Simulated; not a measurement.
# AlGaH (quartet): correlated methods under varied settings at scale of all distances = 1.000

Aim: run AlGaH (quartet) at one geometry under a spread of methods and options, and see what each costs and gives.

Program: an electronic-structure code, Gaussian basis. Level of theory: the settings change from run to run. These are calculated values, not measurements.

12 further runs of the same task are left out: 8 that didn't finish, 4 set aside as unsound or not needed.

## 1. What is computed

The geometry derives from a PBE0/def2-TZVP stationary point (not a proven minimum). All distances are scaled together. No spin-orbit coupling is included. The filled d shell of Ga may be among the frozen orbitals whatever the setting's name suggests; the logs give the count.

3 atoms, charge 0, spin multiplicity 4.

Atoms are counted from 1 here; the program's logs count them from 0.

Bond lengths: Al1–Ga2 2.344 Å, Al1–H3 1.582 Å. Angles: Ga2–Al1–H3 180.0°.

## 2. CCSD/6-31G*

The input, in.yaml:

```yaml
crystal:
  periodic: [false, false, false]
  atoms:
    - {symbol: Al, position_ang: [0.000000, 0.000000, 0.253900]}
    - {symbol: Ga, position_ang: [0.000000, 0.000000, -2.089700]}
    - {symbol: H, position_ang: [0.000000, 0.000000, 1.835800]}
basis:
  gaussian: {orbitals: "6-31G*"}
magnetization: {spin_polarized: true, initial_magnetization: 3}
hamiltonian: {xc: {name: PBE}}
correlation: {method: ccsd, electrons: outside_noble_gas}
```

The run is started by

```sh
$ dft run in.yaml --threads 1 --pin off --events-out ev --progress --plain --max-ram 2393MiB
```

Log, shortened:

```text
Functional definition: PBE
  name "PBE"
  cite "Perdew, Burke & Ernzerhof, Phys. Rev. Lett. 77, 3865 (1996) doi:10.1103/PhysRevLett.77.3865"
  parent pbe
[...]
508 factors; integrals over basis functions are off by at most 6.8e-4 eV
[...]
mean field -58969.32312837 eV, -2167.0826541249 hartree, gradient 3.2e-6 eV, S^2 3.752481; 0 other end points of the search recorded, 0 dependent functions left out
19 core orbitals not correlated: weight in the atoms' cores, before any rotation towards them, 0.998 or more for the frozen orbitals, at most 0.000 for the correlated occupied ones
reference -58922.25363579 eV, -2165.3528821772 hartree; 5, 2 occupied and 32, 35 virtual orbitals, 508 factors
second order -2.31817511 eV of doubles, -0.24218954 eV of singles
cycle   1  -2.92043811 eV  change   -3.6e-1 eV  update   6.7e-2
[...]
cycle  11  -3.09315396 eV  change   -4.1e-7 eV  update   4.9e-6
Total energy: -58925.34678975 eV, -2165.4665534887 hartree
```

Run time: 1.9 s. Hardware: 1 thread of Arm Neoverse V2, shared host.

From the report: ⟨S²⟩ of the determinant 3.752 (pure quartet: 3.75); correlation -3.0932 eV; T1 0.038; largest double amplitude 0.08. The orbitals are Kohn-Sham ones, so correlation energy and T1 don't compare with those on Hartree-Fock orbitals.

## 3. HF/STO-3G

in.yaml, as its differences from that of step 2:

```diff
@@ -7,5 +7,7 @@
 basis:
-  gaussian: {orbitals: "6-31G*"}
+  gaussian: {orbitals: STO-3G}
 magnetization: {spin_polarized: true, initial_magnetization: 3}
-hamiltonian: {xc: {name: PBE}}
-correlation: {method: ccsd, electrons: outside_noble_gas}
+hamiltonian: {xc: hf}
+accuracy: high
+scf: {lower_state_search: off}
+output: {orbitals: {seedname: orbitals}}
```

Launched as before.

Log, shortened:

```text
Functional definition: HF
  name "HF"
  cite "Fock, Z. Phys. 61, 126 (1930) doi:10.1007/BF01340294"
  parent pbe
[...]
390 factors; integrals over basis functions are off by at most 1.2e-8 eV
[...]
mean field -58247.60511601 eV, -2140.5600063684 hartree, gradient 9.8e-8 eV, S^2 3.758592; 0 other end points of the search recorded, 0 dependent functions left out
reference -58247.60511601 eV, -2140.5600063684 hartree; 24, 21 occupied and 4, 7 virtual orbitals, 390 factors
Total energy: -58247.60511601 eV, -2140.5600063684 hartree
Checks for a lower state left out: stability, starts, cluster_reference, orbital_swaps, neighbouring_geometries, increment
```

Wall time 0.27 s (1 thread of Arm Neoverse V2, shared host).

From the report: ⟨S²⟩ of the determinant 3.759 (pure quartet: 3.75).

## 4. NEVPT2(3,5)/def2-SVP

The input, in.yaml:

```yaml
crystal:
  periodic: [false, false, false]
  atoms:
    - {symbol: Al, position_ang: [0.000000, 0.000000, 0.253900]}
    - {symbol: Ga, position_ang: [0.000000, 0.000000, -2.089700]}
    - {symbol: H, position_ang: [0.000000, 0.000000, 1.835800]}
basis:
  gaussian: {orbitals: def2-SVP}
magnetization: {spin_polarized: false, initial_magnetization: 3}
correlation: {method: sc_nevpt2, electrons: outside_noble_gas, active_space: {window: {electrons: 3, orbitals: 5}, states: [{multiplicity: 4, weights: [0.5, 1, 1]}]}}
output: {forces: true}
```

Same command.

Log, shortened:

```text
Functional definition: HF
  name "HF"
  cite "Fock, Z. Phys. 61, 126 (1930) doi:10.1007/BF01340294"
  parent pbe
[...]
836 factors; integrals over basis functions are off by at most 1.4e-7 eV
[...]
mean field -58922.18196480 eV, -2165.3502483170 hartree, gradient 1.4e-6 eV, S^2 3.750000; 2 other end points of the search recorded, 0 dependent functions left out
reference -58922.18196480 eV, -2165.3502483170 hartree; 24, 21 occupied and 31, 34 virtual orbitals, 836 factors
state -58922.26299224 eV, -2165.3532260204 hartree
state -58920.06156868 eV, -2165.2723251968 hartree
state -58920.06156868 eV, -2165.2723251968 hartree
state -58922.26299224 eV, -2165.3532260204 hartree; corrected -58924.64544608 eV, -2165.4407795842 hartree
state -58920.06156868 eV, -2165.2723251968 hartree; corrected -58922.19150618 eV, -2165.3505989561 hartree
state -58920.06156868 eV, -2165.2723251968 hartree; corrected -58922.19150618 eV, -2165.3505989561 hartree
[...]
Total energy: -58922.68229416 eV, -2165.3686350817 hartree
Atom 0 at     0.000000     0.000000     0.253900 Å, force     0.000000    -0.000000     2.431147 eV/Å
Atom 1 at     0.000000     0.000000    -2.089700 Å, force    -0.000000     0.000000    -2.204312 eV/Å
Atom 2 at     0.000000     0.000000     1.835800 Å, force    -0.000000    -0.000000    -0.226834 eV/Å
Dipole moment:     0.000000    -0.000000    -0.118258 e Å
```

It took 3.9 s on 1 thread of Arm Neoverse V2, shared host.

From the report: 4 determinants; active occupations (of the averaged states) 1.00, 0.59, 0.59, 0.41, 0.41.

## 5. CCSDT(Q) on ROHF/cc-pVDZ

The input, in.yaml:

```yaml
crystal:
  periodic: [false, false, false]
  atoms:
    - {symbol: Al, position_ang: [0.000000, 0.000000, 0.253900]}
    - {symbol: Ga, position_ang: [0.000000, 0.000000, -2.089700]}
    - {symbol: H, position_ang: [0.000000, 0.000000, 1.835800]}
basis:
  gaussian: {orbitals: cc-pVDZ}
magnetization: {spin_polarized: false, initial_magnetization: 3}
correlation: {method: ccsdt_q, electrons: outside_noble_gas}
```

The command is unchanged.

Log, shortened:

```text
Functional definition: HF
  name "HF"
  cite "Fock, Z. Phys. 61, 126 (1930) doi:10.1007/BF01340294"
  parent pbe
[...]
942 factors; integrals over basis functions are off by at most 1.6e-7 eV
[...]
mean field -58930.27255076 eV, -2165.6475718669 hartree, gradient 8.9e-7 eV, S^2 3.750000; 5 other end points of the search recorded, 0 dependent functions left out
[...]
determinant -58930.27255076 eV, -2165.6475718669 hartree, with singles and doubles -58933.33579991 eV, -2165.7601441969 hartree
determinant -58928.08923055 eV, -2165.5673363291 hartree, with singles and doubles -58930.90496625 eV, -2165.6708127077 hartree
determinant -58927.23215746 eV, -2165.5358394740 hartree, with singles and doubles -58930.57843374 eV, -2165.6588128592 hartree
determinant -58926.98387809 eV, -2165.5267153757 hartree, with singles and doubles -58930.03795198 eV, -2165.6389505209 hartree
19 core orbitals not correlated: weight in the atoms' cores, before any rotation towards them, 0.999 or more for the frozen orbitals, at most 0.000 for the correlated occupied ones
reference -58930.27255076 eV, -2165.6475718669 hartree; 5, 2 occupied and 26, 29 virtual orbitals, 942 factors
second order -2.36117385 eV of doubles, -0.04706793 eV of singles
cycle   1  -2.86008774 eV  change   -4.5e-1 eV  update   7.8e-2
[...]
cycle  16  -3.22509177 eV  change    4.3e-7 eV  update   5.2e-7
perturbative correction -0.00785385 eV, -0.0002886238 hartree
Total energy: -58933.50549638 eV, -2165.7663804273 hartree
```

Wall time 7.5 s (1 thread of Arm Neoverse V2, shared host).

From the report: correlation -3.2329 eV; T1 0.032; largest double amplitude 0.09.

## 6. CCSDT(Q)/STO-3G

The input, in.yaml:

```yaml
crystal:
  periodic: [false, false, false]
  atoms:
    - {symbol: Al, position_ang: [0.000000, 0.000000, 0.253900]}
    - {symbol: Ga, position_ang: [0.000000, 0.000000, -2.089700]}
    - {symbol: H, position_ang: [0.000000, 0.000000, 1.835800]}
basis:
  gaussian: {orbitals: STO-3G, point_charges: [{charge: 1.00, position_ang: [2.838, -0.607, 0.098]}]}
magnetization: {spin_polarized: true, initial_magnetization: 3}
hamiltonian: {xc: {name: PBE}}
correlation: {method: ccsdt_q, electrons: valence}
scf: {lower_state_search: full}
```

The command is unchanged.

Log:

```text
Functional definition: PBE
  name "PBE"
  cite "Perdew, Burke & Ernzerhof, Phys. Rev. Lett. 77, 3865 (1996) doi:10.1103/PhysRevLett.77.3865"
  parent pbe
  parameter kappa = 0.804
  parameter beta = 0.06672455060314922
  exchange = pbe_x(kappa = kappa, mu = beta*pi^2/3)
  correlation = pbe_c(beta = beta)
371 factors; integrals over basis functions are off by at most 3.4e-8 eV
mean field evaluation 1: about -57405.1248 eV, gradient 2.2e2 eV
mean field evaluation 2: about -57405.1029 eV, gradient 2.2e2 eV
mean field evaluation 4: about -58042.1737 eV, gradient 1.2e2 eV
mean field evaluation 8: about -58047.8749 eV, gradient 1.5e2 eV
mean field evaluation 16: about -58279.4566 eV, gradient 1.4e-1 eV
mean field evaluation 32: about -58279.4579 eV, gradient 2.8e-6 eV
mean field evaluation 64: about -58279.4560 eV, gradient 4.1e-2 eV
mean field evaluation 96: about -58279.4574 eV, gradient 3.6e-2 eV
mean field evaluation 128: about -58279.4488 eV, gradient 1.2e-8 eV
mean field evaluation 160: about -58279.4524 eV, gradient 1.2e-2 eV
mean field evaluation 192: about -58279.4471 eV, gradient 9.1e-2 eV
mean field evaluation 224: about -58279.4529 eV, gradient 9.7e-2 eV
mean field evaluation 256: about -58279.4622 eV, gradient 1.2e-1 eV
mean field evaluation 288: about -58279.4477 eV, gradient 4.9e-2 eV
mean field -58279.45785433 eV, -2141.7305729112 hartree, gradient 2.8e-6 eV, S^2 3.753956; 13 other end points of the search recorded, 0 dependent functions left out
14 core orbitals not correlated: weight in the atoms' cores, before any rotation towards them, 0.998 or more for the frozen orbitals, at most 0.001 for the correlated occupied ones
[... 1 line left out ...]
second order -1.89646084 eV of doubles, -1.25295907 eV of singles
[... 335 lines left out ...]
perturbative correction -0.00541444 eV, -0.0001989769 hartree
WARN: the results are in doubt because among natural orbitals full CI differs from the method by -0.101 eV
Total energy: -58248.14183885 eV, -2140.5797305691 hartree
In doubt: among natural orbitals full CI differs from the method by -0.101 eV
```

It took 30 s on 1 thread of Arm Neoverse V2, shared host.

From the report: ⟨S²⟩ of the determinant 3.754 (pure quartet: 3.75); correlation -4.3248 eV; T1 0.095; largest double amplitude 0.08. The orbitals are Kohn-Sham ones, so correlation energy and T1 don't compare with those on Hartree-Fock orbitals. Mind the lines of doubt at the end of the log.

## 7. CCSDT(Q)/B on ROHF/def2-SVP

The input, in.yaml:

```yaml
crystal:
  periodic: [false, false, false]
  atoms:
    - {symbol: Al, position_ang: [0.000000, 0.000000, 0.253900]}
    - {symbol: Ga, position_ang: [0.000000, 0.000000, -2.089700]}
    - {symbol: H, position_ang: [0.000000, 0.000000, 1.835800]}
basis:
  gaussian: {orbitals: def2-SVP}
magnetization: {spin_polarized: false, initial_magnetization: 3}
correlation: {method: ccsdt_q_b, electrons: outside_noble_gas}
output: {forces: true}
```

Same command.

Log, shortened:

```text
Functional definition: HF
  name "HF"
  cite "Fock, Z. Phys. 61, 126 (1930) doi:10.1007/BF01340294"
  parent pbe
[...]
836 factors; integrals over basis functions are off by at most 1.4e-7 eV
[...]
mean field -58922.18196480 eV, -2165.3502483170 hartree, gradient 1.4e-6 eV, S^2 3.750000; 5 other end points of the search recorded, 0 dependent functions left out
[...]
determinant -58922.18196480 eV, -2165.3502483170 hartree, with singles and doubles -58925.19270824 eV, -2165.4608910975 hartree
determinant -58920.02169913 eV, -2165.2708600178 hartree, with singles and doubles -58922.77109663 eV, -2165.3718985124 hartree
determinant -58919.13502562 eV, -2165.2382753676 hartree, with singles and doubles -58922.44035604 eV, -2165.3597440200 hartree
determinant -58918.96040663 eV, -2165.2318582381 hartree, with singles and doubles -58921.98215112 eV, -2165.3429052998 hartree
19 core orbitals not correlated: weight in the atoms' cores, before any rotation towards them, 0.999 or more for the frozen orbitals, at most 0.000 for the correlated occupied ones
reference -58922.18196480 eV, -2165.3502483170 hartree; 5, 2 occupied and 31, 34 virtual orbitals, 836 factors
second order -2.33755120 eV of doubles, -0.04432856 eV of singles
cycle   1  -2.81152342 eV  change   -4.3e-1 eV  update   7.6e-2
[...]
cycle  16  -3.17260784 eV  change    6.1e-7 eV  update   5.8e-7
perturbative correction -0.00753077 eV, -0.0002767507 hartree
[...]
Total energy: -58925.36210341 eV, -2165.4671162553 hartree
Atom 0 at     0.000000     0.000000     0.253900 Å, force     0.000000     0.000000     0.322961 eV/Å
Atom 1 at     0.000000     0.000000    -2.089700 Å, force    -0.000000    -0.000000    -0.292108 eV/Å
Atom 2 at     0.000000     0.000000     1.835800 Å, force    -0.000000     0.000000    -0.030853 eV/Å
Dipole moment:    -0.000000    -0.000000    -0.010166 e Å
```

Run time: 54 s. Hardware: 1 thread of Arm Neoverse V2, shared host; peak memory 0.73 GiB.

From the report: correlation -3.1801 eV; T1 0.032; largest double amplitude 0.10.

## 8. All runs side by side

 † marks a result that the program doubts.

```csv
level,correlated,functions,energy (eV),time
CCSD/6-31G* (on PBE orbitals),outside noble gas,56,-58925.3468,1.9 s
HF/STO-3G,,28,-58247.6051,0.27 s
"NEVPT2(3,5)/def2-SVP (mean of several states)",outside noble gas,55,-58922.6823,3.9 s
CCSDT(Q) on ROHF/cc-pVDZ,outside noble gas,50,-58933.5055,7.5 s
"CCSDT(Q)/STO-3G (beside a point charge, on PBE orbitals) †",valence,28,-58248.1418,30 s
CCSDT(Q)/B on ROHF/def2-SVP,outside noble gas,55,-58925.3621,54 s
```

## 9. Outcome

```
quantity                              value
    runs                                  6
quickest                  HF/STO-3G, 0.27 s
 slowest  CCSDT(Q)/B on ROHF/def2-SVP, 54 s
```

In words: Total energies in different bases, with other cores or another treatment of relativity can't be set against each other. CCSDT(Q)/B on ROHF/def2-SVP took 198 times as long as HF/STO-3G; the jobs differ in more than the method.
